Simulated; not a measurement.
# LuNb3Si3: one candidate of a structure search

Where does this trial cell of LuNb3Si3 go when cell and atoms are let free?

Program: an electronic-structure code. Level of theory: DFT PBE, scalar-relativistic, plane waves, PAW. These are calculated values, not measurements.

## 1. The starting structure

It takes space group Pm-3m (No. 221, cubic). The conventional cell has a = 4.680 Å, b = 4.680 Å, c = 4.680 Å, α = 90.00°, β = 90.00°, γ = 90.00°. Lu (site symmetry m-3m) is surrounded by 6 Nb at 2.34 Å. Nb (site symmetry 4/mmm) is surrounded by 2 Lu at 2.34 Å and 4 Si at 2.34 Å. Around Si (site symmetry 4/mmm) lie 4 Nb at 2.34 Å.

Structure file:

```cif
data_structure
_symmetry_space_group_name_H-M 'P 1'
_symmetry_Int_Tables_number 1
_cell_length_a 4.6805
_cell_length_b 4.6805
_cell_length_c 4.6805
_cell_angle_alpha 90.000
_cell_angle_beta 90.000
_cell_angle_gamma 90.000
_cell_volume 102.54
loop_
_atom_site_label
_atom_site_type_symbol
_atom_site_fract_x
_atom_site_fract_y
_atom_site_fract_z
_atom_site_occupancy
Lu1 Lu 0.50000 0.50000 0.50000 1
Nb1 Nb 0.50000 0.00000 0.50000 1
Nb2 Nb 0.50000 0.50000 0.00000 1
Nb3 Nb 0.00000 0.50000 0.50000 1
Si1 Si 0.00000 0.50000 0.00000 1
Si2 Si 0.00000 0.00000 0.50000 1
Si3 Si 0.50000 0.00000 0.00000 1
```

A structure generator made this guess: species swapped into a database cell of LiCu3O3 (Pm-3m, No. 221), with Lu on the Li sites, Si on the Cu sites and Nb on the O sites. The dimensions are guesses.

## 2. A first look at the guess

File input.yaml:

```yaml
crystal:
  lattice:
    - [4.6804836, 0.0, 0.0]
    - [0.0, 4.6804836, 0.0]
    - [0.0, 0.0, 4.6804836]
  atoms:
    - { symbol: Lu, position: [0.5, 0.5, 0.5] }
    - { symbol: Nb, position: [0.5, 0.0, 0.5] }
    - { symbol: Nb, position: [0.5, 0.5, 0.0] }
    - { symbol: Nb, position: [0.0, 0.5, 0.5] }
    - { symbol: Si, position: [0.0, 0.5, 0.0] }
    - { symbol: Si, position: [0.0, 0.0, 0.5] }
    - { symbol: Si, position: [0.5, 0.0, 0.0] }
basis:
  ecutwfc: 420
kpoints:
  mp_grid: { grid: [4, 4, 4] }
hamiltonian:
  xc: pbe
scf:
  occupations: { method: gaussian, width: 0.1 }
  lower_state_search: "off"
output:
  forces: true
  stress: true
  eigenvalues: true
```

Command:

```sh
dft run input.yaml --threads 1 --pin off --max-ram 2560MiB --backend cpu --events-out ev --progress --plain --runs-dir out
```

Log, shortened:

```text
[...]
SCF converged after 9 iterations
Free energy (F): -30283.532530 eV
[...]
E sigma→0 (E₀):  -30283.522295 eV
Entropy (-TS):   -0.020470 eV (-2.924 meV/atom)
Fermi energy:    17.947879 eV
[...]
--- Forces (eV/Å), atoms counted from 1 ---
  atom   1  Lu     0.00000000     0.00000000     0.00000000
  atom   2  Nb    -0.00000000    -0.00000000     0.00000000
  atom   3  Nb    -0.00000000     0.00000000    -0.00000000
  atom   4  Nb     0.00000000    -0.00000000     0.00000000
  atom   5  Si     0.00000000     0.00000000     0.00000000
  atom   6  Si    -0.00000000     0.00000000     0.00000000
  atom   7  Si    -0.00000000    -0.00000000     0.00000000
[...]
--- Stress (GPa, compression-positive) ---
       75.790071       0.000000       0.000000
        0.000000      75.790071       0.000000
        0.000000      -0.000000      75.790071
  P = ⅓ Tr σ = 75.7901 GPa (757.901 kbar)
--- Band table (eV; the first three rows and the last of 10) ---
[...]
```

Wall time 7.5 s (1 thread of Arm Neoverse N1, shared host); peak memory 0.38 GiB.

The probe gives pressure 75.8 GPa, largest force 0.00 eV/Å, gap on this mesh none (metal). A guess like this is first relaxed loosely on the coarse mesh.

## 3. A loose first relaxation

Changes to input.yaml since step 2:

```diff
@@ -26 +26,6 @@
   eigenvalues: true
+relax:
+  adjacent_minimum: "off"
+  f_tol: 0.04
+  max_steps: 70
+  cell: { stress_tol: 0.4 }
```

Command:

```sh
dft run input.yaml --threads 1 --pin off --max-ram 2560MiB --backend cpu --events-out ev --progress --plain --runs-dir out
```

Log:

```text
Warning: RAYON_NUM_THREADS=1 ignored (pool sized by the plan → 1); use --threads N
Engine: dft, aarch64-unknown-linux-gnu
Pseudopotentials: kind: paw
Pseudopotential: Lu, paw, valence charge 25, recommended cutoff 420 eV (normal), Lu.paw
Pseudopotential: Nb, paw, valence charge 13, recommended cutoff 420 eV (normal), Nb.paw
Pseudopotential: Si, paw, valence charge 4, recommended cutoff 420 eV (normal), Si.paw
Functional definition: PBE
  parameter kappa = 0.804
  parameter beta = 0.06672455060314922
  exchange = pbe_x(kappa = kappa, mu = beta*pi^2/3)
  correlation = pbe_c(beta = beta)
Crystal: 7 atoms, lattice volume = 102.535 Å³
Basis set: ecut = 420 eV, 2007 PW (Γ), exchange–correlation on 64×64×64 points (8 copies of the dense FFT grid, shifted against one another)
Bands: 46, of which v1, the nominal top of the filled ones, is band 38 counted from 1 (37 counted from 0)
Symmetry: 48 space group operations
Space group: Pm-3m (ITA 221), of the structure as read, at distance tolerance 4.7e-5 Å
k-points: 10 of 64
Non-local potential: Lu, projectors of the file, l = 0: 3, l = 1: 2, l = 2: 2, l = 3: 3
Non-local potential: Nb, projectors of the file, l = 0: 3, l = 1: 2, l = 2: 2, l = 3: 1
Non-local potential: Si, projectors of the file, l = 0: 2, l = 1: 2, l = 2: 2
PAW form: soft (Blöchl's): semilocal exchange-correlation on the pseudo side does not see the compensation charge
PAW one-centre angular grid: Lu, 590 points (default); XC on 64 Gauss nodes
PAW one-centre angular grid: Nb, 590 points (default); XC on 64 Gauss nodes
PAW one-centre angular grid: Si, 110 points (default); XC on 64 Gauss nodes
Initial density: superposition of atomic densities (neutral atoms: chi_scale 0, normalization atom), corrected by the library's trained network
Initial wavefunctions: pseudopotential atomic-orbital guess
Functional: x = pbe(κ = 0.804, μ = 0.2195149727645171), c = pbe(β = 0.06672455060314922)
SCF iter   1: F=—  HF=-30283.566093 eV  |F-HF|=—  |Δ(HF+E_count)|=         —  Δρ=1.76e-2  dr2=1.33e-1  ethr=1.77e-3  ⟨swp⟩=7.7  Hψ=2195  notcnv=0
preconditioner: auto → Kerker (q_TF=auto, 2.595 Å⁻¹)  [metal: Δε(μ)=0.055 eV  Ē_g=6.014 eV  σ=0.100 eV  W_gap=0.29  n_scr=26 (ndim 8)  ℏωp=24.3 eV  f_vac=0.001  D(μ)=4.29/eV (n_scr^D=32)]
SCF iter   2: F=—  HF=-30283.543668 eV  |F-HF|=—  |Δ(HF+E_count)|=   2.24e-2  Δρ=9.94e-3  dr2=5.19e-2  ethr=1.76e-4  ⟨swp⟩=2.1  Hψ=927  notcnv=0  defer=1
SCF iter   3: F=—  HF=-30283.569855 eV  |F-HF|=—  |Δ(HF+E_count)|=   2.62e-2  Δρ=8.61e-3  dr2=6.21e-2  ethr=6.84e-5  ⟨swp⟩=3.0  Hψ=1043  notcnv=0  defer=1  recentre
SCF iter   4: F=—  HF=-30283.532791 eV  |F-HF|=—  |Δ(HF+E_count)|=   3.71e-2  Δρ=1.01e-3  dr2=1.64e-3  ethr=6.84e-5  ⟨swp⟩=2.7  Hψ=1009  notcnv=0  defer=5
SCF iter   5: F=—  HF=-30283.532379 eV  |F-HF|=—  |Δ(HF+E_count)|=   4.12e-4  Δρ=4.13e-4  dr2=3.59e-4  ethr=2.16e-6  ⟨swp⟩=2.0  Hψ=766  notcnv=0  defer=5
SCF iter   6: F=—  HF=-30283.532294 eV  |F-HF|=—  |Δ(HF+E_count)|=   8.46e-5  Δρ=1.25e-4  dr2=3.11e-5  ethr=4.72e-7  ⟨swp⟩=2.0  Hψ=650  notcnv=0  defer=5
SCF iter   7: F=—  HF=-30283.532528 eV  |F-HF|=—  |Δ(HF+E_count)|=   2.34e-4  Δρ=4.57e-5  dr2=3.51e-6  ethr=4.09e-8  ⟨swp⟩=2.0  Hψ=704  notcnv=0  defer=5
SCF iter   8: F=—  HF=-30283.532530 eV  |F-HF|=—  |Δ(HF+E_count)|=   2.09e-6  Δρ=1.55e-5  dr2=2.33e-7  ethr=4.62e-9  ⟨swp⟩=2.0  Hψ=764  notcnv=0  defer=5
SCF iter   9: F=-30283.532530 eV  HF=-30283.532530 eV  |F-HF|=4.91e-9  |Δ(HF+E_count)|=   2.66e-7  Δρ=3.63e-6  dr2=1.17e-8  ethr=1.32e-10  ⟨swp⟩=12.2  Hψ=2749  notcnv=0
SCF 1 converged in 9 iterations: F = -30283.532530 eV  dr2 = 1.17e-8
relax step   1: F+E_penalty+E_count = -30283.53253036 eV  Δ(F+E_penalty+E_count) = +0.000e0 eV  max|allowed force component| = 5.385e-29 eV/Å  Δτ_max = 0.0000 Å  P = +75.790 GPa  Ω = 102.535 Å³  (9 SCF iters, dr2 threshold 1.00e-7 eV, accepted)
Crystal: 7 atoms, lattice volume = 118.274 Å³
Basis set: ecut = 420 eV, 2325 PW (Γ), exchange–correlation on 64×64×64 points (8 copies of the dense FFT grid, shifted against one another)
Initial density: handed on by an earlier stage of this run
Initial wavefunctions: those handed on with the density
iter 1 solved again at ethr=1.06e-3 eV; its pass at ethr=3.10e-3 eV (dr2=8.05e-1 eV) is discarded
SCF iter   1: F=—  HF=-30288.952639 eV  |F-HF|=—  |Δ(HF+E_count)|=         —  Δρ=1.38e-2  dr2=8.06e-1  ethr=1.06e-3  ⟨swp⟩=1.9  Hψ=3409  notcnv=0
preconditioner: auto → LDOS  [metal: Δε(μ)=0.018 eV  Ē_g=5.491 eV  σ=0.100 eV  W_gap=0.10  n_scr=26 (ndim 8)  ℏωp=22.6 eV  f_vac=0.015  D(μ)=4.89/eV (n_scr^D=32)  β→1.0]
SCF iter   2: F=—  HF=-30288.813335 eV  |F-HF|=—  |Δ(HF+E_count)|=   1.39e-1  Δρ=1.08e-2  dr2=9.15e-2  ethr=1.06e-3  ⟨swp⟩=4.1  Hψ=1204  notcnv=0
preconditioner: auto → Resta (q_TF=auto, 2.534 Å⁻¹)  ε∞=19.2  [insulator: Δε(μ)=0.196 eV  Ē_g=5.308 eV  σ=0.100 eV  W_gap=0.60  n_scr=26 (ndim 8)  ℏωp=22.6 eV  f_vac=0.008  D(μ)=4.99/eV (n_scr^D=32)  ε∞_Penn≈19.2  β→0.5]
SCF iter   3: F=—  HF=-30288.836443 eV  |F-HF|=—  |Δ(HF+E_count)|=   2.31e-2  Δρ=8.85e-3  dr2=7.03e-2  ethr=1.20e-4  ⟨swp⟩=5.3  Hψ=1517  notcnv=0  defer=22
SCF iter   4: F=—  HF=-30288.777193 eV  |F-HF|=—  |Δ(HF+E_count)|=   5.93e-2  Δρ=3.38e-3  dr2=1.04e-2  ethr=9.25e-5  ⟨swp⟩=3.0  Hψ=1048  notcnv=0  defer=18
SCF iter   5: F=—  HF=-30288.769015 eV  |F-HF|=—  |Δ(HF+E_count)|=   8.18e-3  Δρ=5.87e-4  dr2=3.41e-4  ethr=1.37e-5  ⟨swp⟩=3.0  Hψ=1017  notcnv=0  defer=18
SCF iter   6: F=—  HF=-30288.769552 eV  |F-HF|=—  |Δ(HF+E_count)|=   5.37e-4  Δρ=1.78e-4  dr2=3.88e-5  ethr=4.49e-7  ⟨swp⟩=2.9  Hψ=1073  notcnv=0  defer=13
SCF iter   7: F=—  HF=-30288.769552 eV  |F-HF|=—  |Δ(HF+E_count)|=   5.47e-7  Δρ=3.75e-5  dr2=2.85e-6  ethr=5.10e-8  ⟨swp⟩=3.0  Hψ=1007  notcnv=0  defer=13
SCF iter   8: F=—  HF=-30288.769555 eV  |F-HF|=—  |Δ(HF+E_count)|=   2.61e-6  Δρ=1.13e-5  dr2=1.73e-7  ethr=9.21e-10  ⟨swp⟩=14.2  Hψ=3209  notcnv=0
SCF iter   9: F=-30288.769555 eV  HF=-30288.769555 eV  |F-HF|=8.35e-9  |Δ(HF+E_count)|=   1.19e-8  Δρ=5.32e-6  dr2=2.95e-8  ethr=2.27e-10  ⟨swp⟩=7.2  Hψ=2176  notcnv=0
SCF 2 converged in 9 iterations: F = -30288.769555 eV  dr2 = 2.95e-8
relax step   2: F+E_penalty+E_count = -30288.76955509 eV  Δ(F+E_penalty+E_count) = -5.237e0 eV  max|allowed force component| = 5.094e-29 eV/Å  Δτ_max = 0.0000 Å  P = +35.086 GPa  Ω = 118.274 Å³  energy of the carried Pulay correction = -5.751e-3 eV  (9 SCF iters, dr2 threshold 7.00e-7 eV, accepted)
Crystal: 7 atoms, lattice volume = 135.810 Å³
Basis set: ecut = 420 eV, 2601 PW (Γ), exchange–correlation on 64×64×64 points (8 copies of the dense FFT grid, shifted against one another)
iter 1 solved again at ethr=8.03e-4 eV; its pass at ethr=3.10e-3 eV (dr2=6.10e-1 eV) is discarded
SCF iter   1: F=—  HF=-30291.251176 eV  |F-HF|=—  |Δ(HF+E_count)|=         —  Δρ=1.09e-2  dr2=6.11e-1  ethr=8.03e-4  ⟨swp⟩=1.6  Hψ=3099  notcnv=0
preconditioner: auto → LDOS  [metal: Δε(μ)=0.090 eV  Ē_g=5.005 eV  σ=0.100 eV  W_gap=0.41  n_scr=32 (ndim 8)  ℏωp=21.1 eV  f_vac=0.019  D(μ)=4.31/eV (n_scr^D=26)  β→1.0]
SCF iter   2: F=—  HF=-30291.134316 eV  |F-HF|=—  |Δ(HF+E_count)|=   1.17e-1  Δρ=5.52e-3  dr2=3.97e-2  ethr=8.03e-4  ⟨swp⟩=4.0  Hψ=1215  notcnv=0  defer=3
SCF iter   3: F=—  HF=-30291.152046 eV  |F-HF|=—  |Δ(HF+E_count)|=   1.77e-2  Δρ=6.77e-3  dr2=5.25e-2  ethr=5.22e-5  ⟨swp⟩=3.2  Hψ=1309  notcnv=0  defer=8
SCF iter   4: F=—  HF=-30291.113395 eV  |F-HF|=—  |Δ(HF+E_count)|=   3.87e-2  Δρ=1.24e-3  dr2=3.66e-3  ethr=5.22e-5  ⟨swp⟩=3.0  Hψ=1288  notcnv=0  defer=8
SCF iter   5: F=—  HF=-30291.112656 eV  |F-HF|=—  |Δ(HF+E_count)|=   7.39e-4  Δρ=1.70e-4  dr2=4.71e-5  ethr=4.82e-6  ⟨swp⟩=3.3  Hψ=954  notcnv=0  defer=8
SCF iter   6: F=—  HF=-30291.112756 eV  |F-HF|=—  |Δ(HF+E_count)|=   1.01e-4  Δρ=7.43e-5  dr2=5.05e-6  ethr=6.20e-8  ⟨swp⟩=3.0  Hψ=1188  notcnv=0  defer=8
SCF iter   7: F=—  HF=-30291.112757 eV  |F-HF|=—  |Δ(HF+E_count)|=   6.84e-7  Δρ=1.92e-5  dr2=7.52e-7  ethr=9.21e-10  ⟨swp⟩=13.2  Hψ=3060  notcnv=0
SCF iter   8: F=-30291.112757 eV  HF=-30291.112757 eV  |F-HF|=6.45e-8  |Δ(HF+E_count)|=   1.03e-7  Δρ=6.48e-6  dr2=3.38e-8  ethr=9.21e-10  ⟨swp⟩=7.0  Hψ=2028  notcnv=0
SCF 3 converged in 8 iterations: F = -30291.112757 eV  dr2 = 3.38e-8
relax step   3: F+E_penalty+E_count = -30291.11275700 eV  Δ(F+E_penalty+E_count) = -2.343e0 eV  max|allowed force component| = 6.080e-29 eV/Å  Δτ_max = 0.0000 Å  P = +10.354 GPa  Ω = 135.810 Å³  energy of the carried Pulay correction = -1.127e-2 eV  (8 SCF iters, dr2 threshold 7.00e-7 eV, accepted)
[... 13 lines left out ...]
relax step   4: F+E_penalty+E_count = -30291.48144251 eV  Δ(F+E_penalty+E_count) = -3.687e-1 eV  max|allowed force component| = 5.569e-29 eV/Å  Δτ_max = 0.0000 Å  P = -1.010 GPa  Ω = 150.024 Å³  energy of the carried Pulay correction = -1.520e-2 eV  (7 SCF iters, dr2 threshold 7.00e-7 eV, accepted)
[... 9 lines left out ...]
relax step   5: F+E_penalty+E_count = -30291.48692452 eV  Δ(F+E_penalty+E_count) = -5.482e-3 eV  max|allowed force component| = 2.434e-29 eV/Å  Δτ_max = 0.0000 Å  P = +0.027 GPa  Ω = 148.391 Å³  energy of the carried Pulay correction = -1.477e-2 eV  (5 SCF iters, dr2 threshold 7.00e-7 eV, accepted)
[... 11 lines left out ...]
relax step   6: F+E_penalty+E_count = -30291.53641298 eV  Δ(F+E_penalty+E_count) = -4.949e-2 eV  max|allowed force component| = 1.834e-29 eV/Å  Δτ_max = 0.0000 Å  P = +0.451 GPa  Ω = 148.391 Å³  stress off target by 4.51e-1 GPa  SCF on the basis re-selected at this cell (its energy is not comparable with the rows above)  (6 SCF iters)
[... 11 lines left out ...]
relax step   7: F+E_penalty+E_count = -30291.53731483 eV  Δ(F+E_penalty+E_count) = -9.019e-4 eV  max|allowed force component| = 7.567e-29 eV/Å  Δτ_max = 0.0000 Å  P = +0.026 GPa  Ω = 149.080 Å³  energy of the carried Pulay correction = -1.198e-4 eV  (6 SCF iters, dr2 threshold 5.08e-7 eV, accepted)
iter 1 solved again at ethr=7.87e-8 eV; its pass at ethr=3.10e-3 eV (dr2=5.98e-5 eV) is discarded
SCF iter   1: F=—  HF=-30291.537219 eV  |F-HF|=—  |Δ(HF+E_count)|=         —  Δρ=2.14e-5  dr2=3.71e-8  ethr=7.87e-8  ⟨swp⟩=4.5  Hψ=3759  notcnv=0
preconditioner: auto → LDOS  [insulator: Δε(μ)=0.096 eV  Ē_g=4.746 eV  σ=0.100 eV  W_gap=0.50  n_scr=32 (ndim 8)  ℏωp=20.2 eV  f_vac=0.013  D(μ)=6.22/eV (n_scr^D=56)  ε∞_Penn≈19.1  β→1.0]
SCF iter   2: F=—  HF=-30291.537442 eV  |F-HF|=—  |Δ(HF+E_count)|=   2.23e-4  Δρ=2.96e-6  dr2=7.71e-9  ethr=4.89e-11  ⟨swp⟩=3.3  Hψ=1275  notcnv=0
SCF iter   3: F=—  HF=-30291.537442 eV  |F-HF|=—  |Δ(HF+E_count)|=  5.68e-10  Δρ=2.39e-6  dr2=5.58e-9  ethr=5.89e-12  ⟨swp⟩=9.3  Hψ=2633  notcnv=0
SCF iter   4: F=-30291.537442 eV  HF=-30291.537442 eV  |F-HF|=1.31e-10  |Δ(HF+E_count)|=  1.02e-10  Δρ=3.65e-7  dr2=1.77e-10  ethr=5.89e-12  ⟨swp⟩=5.3  Hψ=1825  notcnv=0
SCF 8 converged in 4 iterations: F = -30291.537442 eV  dr2 = 1.77e-10
relax step   8: F+E_penalty+E_count = -30291.53744192 eV  Δ(F+E_penalty+E_count) = -1.271e-4 eV  max|allowed force component| = 5.407e-29 eV/Å  Δτ_max = 0.0000 Å  P = +0.026 GPa  Ω = 149.080 Å³  stress off target by 2.58e-2 GPa  SCF on the basis re-selected at this cell (its energy is not comparable with the rows above)  (4 SCF iters)
basis re-selected at this cell: Δ(F+E_penalty+E_count) = -1.271e-4 eV, ΔP = -0.001 GPa vs the last step (what re-selecting the basis moved, of the pressure what is left beyond the Pulay correction that the steps carried, after the strain that the cell walked since its last selection, with what the two solves' SCF thresholds leave and, on support functions, any second-order correction that the steps lacked; it is no measure of the basis error at this ecutwfc). This SCF's stress stands 2.58e-2 GPa from its target on what of the cell is left free (relax.cell.stress_tol is 4.00e-1 GPa) and its largest allowed force component is 5.41e-29 eV/Å (relax.f_tol is 4.00e-2 eV/Å): within both
SCF converged after 4 iterations
Free energy (F): -30291.537442 eV
Harris-Foulkes:  -30291.537442 eV  (|F-HF|=1.31e-10)
Internal energy: -30291.506348 eV  (E = F + TS)
E sigma→0 (E₀):  -30291.521895 eV
Entropy (-TS):   -0.031094 eV (-4.442 meV/atom)
Fermi energy:    11.471908 eV
--- Per-component energies (eV) ---
  E_band       = -435.847989
  E_kinetic    = 1727.101230
  E_local      = -12675.790274  (includes V_loc(G=0)·N_el)
  E_nonlocal   = 1017.220776
  E_hartree    = 5256.954910
  E_xc         = -909.044354
  E_vxc        = -1035.677846  (∫ρ·V_xc dr)
  E_paw        = -18134.295242  (= ΣΔE_a)
  E_vpaw       = 17.388262  (= ΣTr[D̂ρ^β])
  E_aug_tail   = 0.000071  (compensation charges beyond the density's cutoff)
  E_ewald      = -6573.653464
  E_smearing   = -0.031094  (= −TS)
  E_closure    = 0.000000  (closes the sum)
  Σ components = -30291.537442   (vs F -30291.537442, Δ=0.00e0)
--- Forces (eV/Å), atoms counted from 1 ---
  atom   1  Lu    -0.00000000    -0.00000000     0.00000000
  atom   2  Nb     0.00000000    -0.00000000     0.00000000
  atom   3  Nb     0.00000000     0.00000000     0.00000000
  atom   4  Nb    -0.00000000     0.00000000     0.00000000
  atom   5  Si    -0.00000000    -0.00000000    -0.00000000
  atom   6  Si    -0.00000000    -0.00000000    -0.00000000
  atom   7  Si    -0.00000000     0.00000000     0.00000000
  max |Σ_I F_I| component: 5.00e-29 eV/Å
--- Stress (GPa, compression-positive) ---
        0.025843       0.000000      -0.000000
        0.000000       0.025843      -0.000000
       -0.000000      -0.000000       0.025843
  P = ⅓ Tr σ = 0.0258 GPa (0.258 kbar)
--- Band table (eV; the first three rows and the last of 10) ---
  k-point 0: bands = ["-43.9005", "-43.3449", "-43.3449", "-43.2753", "-19.7240", "-19.7240", "-19.7240", "-19.4619", "-19.4619", "-19.4619", "-19.4569", "-19.4569", "-19.4569", "-14.4587", "-14.4587", "-14.4587", "2.3115", "4.2385", "4.2385", "7.1799", "7.1799", "7.1799", "7.1824", "7.1824", "7.1824", "7.2004", "8.4108", "8.6190", "8.6190", "8.6190", "9.2176", "9.2176", "9.2176", "9.8697", "9.8697", "11.6008", "11.6008", "11.6008", "11.7950", "11.7950", "11.7950", "12.1981", "13.1518", "13.1518", "13.4334", "13.4334"]
  k-point 1: bands = ["-43.8894", "-43.3466", "-43.3448", "-43.2860", "-19.7188", "-19.7188", "-19.6434", "-19.4646", "-19.4646", "-19.4638", "-19.4634", "-19.4587", "-19.4587", "-14.5948", "-14.4614", "-14.4614", "2.6271", "4.0348", "4.5106", "7.1425", "7.1638", "7.1638", "7.1814", "7.1814", "7.1868", "7.1982", "8.1312", "8.4626", "8.4626", "8.6973", "9.1439", "9.6330", "9.6330", "9.8831", "9.9853", "10.5995", "11.2345", "11.2345", "11.4221", "11.7633", "11.7633", "12.1674", "12.7949", "13.2528", "13.2528", "13.3733"]
  k-point 2: bands = ["-43.8779", "-43.3493", "-43.3448", "-43.2964", "-19.7135", "-19.7135", "-19.5466", "-19.4833", "-19.4688", "-19.4688", "-19.4648", "-19.4593", "-19.4593", "-14.7335", "-14.4641", "-14.4641", "3.3592", "3.3988", "4.8545", "7.1343", "7.1487", "7.1487", "7.1820", "7.1820", "7.1961", "7.1980", "7.7538", "8.3622", "8.3622", "8.7841", "8.9052", "9.1878", "9.9169", "10.1285", "10.1285", "10.8214", "10.8214", "11.2395", "11.4016", "11.8081", "11.8081", "12.3828", "12.8509", "13.1605", "13.1605", "13.4304"]
  k-point 9: bands = ["-43.8269", "-43.3492", "-43.3492", "-43.3492", "-19.5902", "-19.5245", "-19.5245", "-19.5165", "-19.5165", "-19.5165", "-19.4264", "-19.4264", "-19.4264", "-14.7464", "-14.7464", "-14.7464", "4.7147", "4.7147", "4.7147", "6.9988", "6.9988", "6.9988", "7.0786", "7.1172", "7.1172", "7.1172", "7.4308", "7.4308", "7.4308", "7.4797", "8.8572", "8.8572", "8.8572", "10.5534", "11.3993", "11.3993", "11.3993", "11.6602", "11.6602", "12.8748", "12.8748", "12.8748", "13.6880", "13.6880", "13.6880", "14.0327"]
--- Relaxed structure (6 steps of the walk, 6 accepted, 2 SCFs on fresh bases) ---
  F+E_penalty+E_count = -30291.53744192 eV   max|allowed force component| = 5.407e-29 eV/Å   (the final SCF, on the basis selected at the relaxed cell)
  cell:  # Å, volume = 149.0800 Å³
    - [5.302407510770596, 4.854948401476155e-34, 8.02470810161348e-34]
    - [-9.786131529917644e-33, 5.302407510770596, 2.5679065925163143e-34]
    - [8.02470810161348e-34, 2.5679065925163143e-34, 5.302407510770596]
  atoms:
    - { symbol: Lu, position: [0.5, 0.5, 0.5] }
    - { symbol: Nb, position: [0.5, -1.4925370102481278e-37, 0.5] }
    - { symbol: Nb, position: [0.5, 0.5, 9.567544924102313e-39] }
    - { symbol: Nb, position: [-2.1335625204853503e-37, 0.5, 0.5] }
    - { symbol: Si, position: [1.985265575789136e-37, 0.5, -3.8270179765003086e-39] }
    - { symbol: Si, position: [2.3871024630549265e-37, -9.56754493724804e-38, 0.5] }
    - { symbol: Si, position: [0.5, 1.454266830536687e-37, -3.827017988976774e-39] }
```

Run time: 76 s. Hardware: 1 thread of Arm Neoverse N1, shared host; peak memory 0.43 GiB.

The steps of the relaxation:

```csv
step,energy from step 1 (eV/cell),largest force component (eV/Å),pressure (GPa),volume (Å³)
1,0.0000,0.0000,75.79,102.54
2,-5.2370,0.0000,35.09,118.27
3,-7.5802,0.0000,10.35,135.81
4,-7.9489,0.0000,-1.01,150.02
5,-7.9544,0.0000,0.03,148.39
6,-8.0039,0.0000,0.45,148.39
7,-8.0048,0.0000,0.03,149.08
8,-8.0049,0.0000,0.03,149.08
```

Step 1 is the start. Steps 6, 8 each repeat the geometry before them on a plane-wave basis chosen anew, so the energy can jump there without any move.

|  | before | after | change |
| --- | --- | --- | --- |
| a (Å) | 4.680 | 5.302 | +13.3 % |
| b (Å) | 4.680 | 5.302 | +13.3 % |
| c (Å) | 4.680 | 5.302 | +13.3 % |
| volume (Å³/atom) | 14.65 | 21.30 | +45.4 % |
| shortest distance (Å) | 2.340 | 2.651 | +13.3 % |
| space group (0.01 Å) | Pm-3m | Pm-3m | same |

The run keeps the 48 symmetry operations of the start, so it could not have lowered the symmetry.

[end of part 1 of 3]
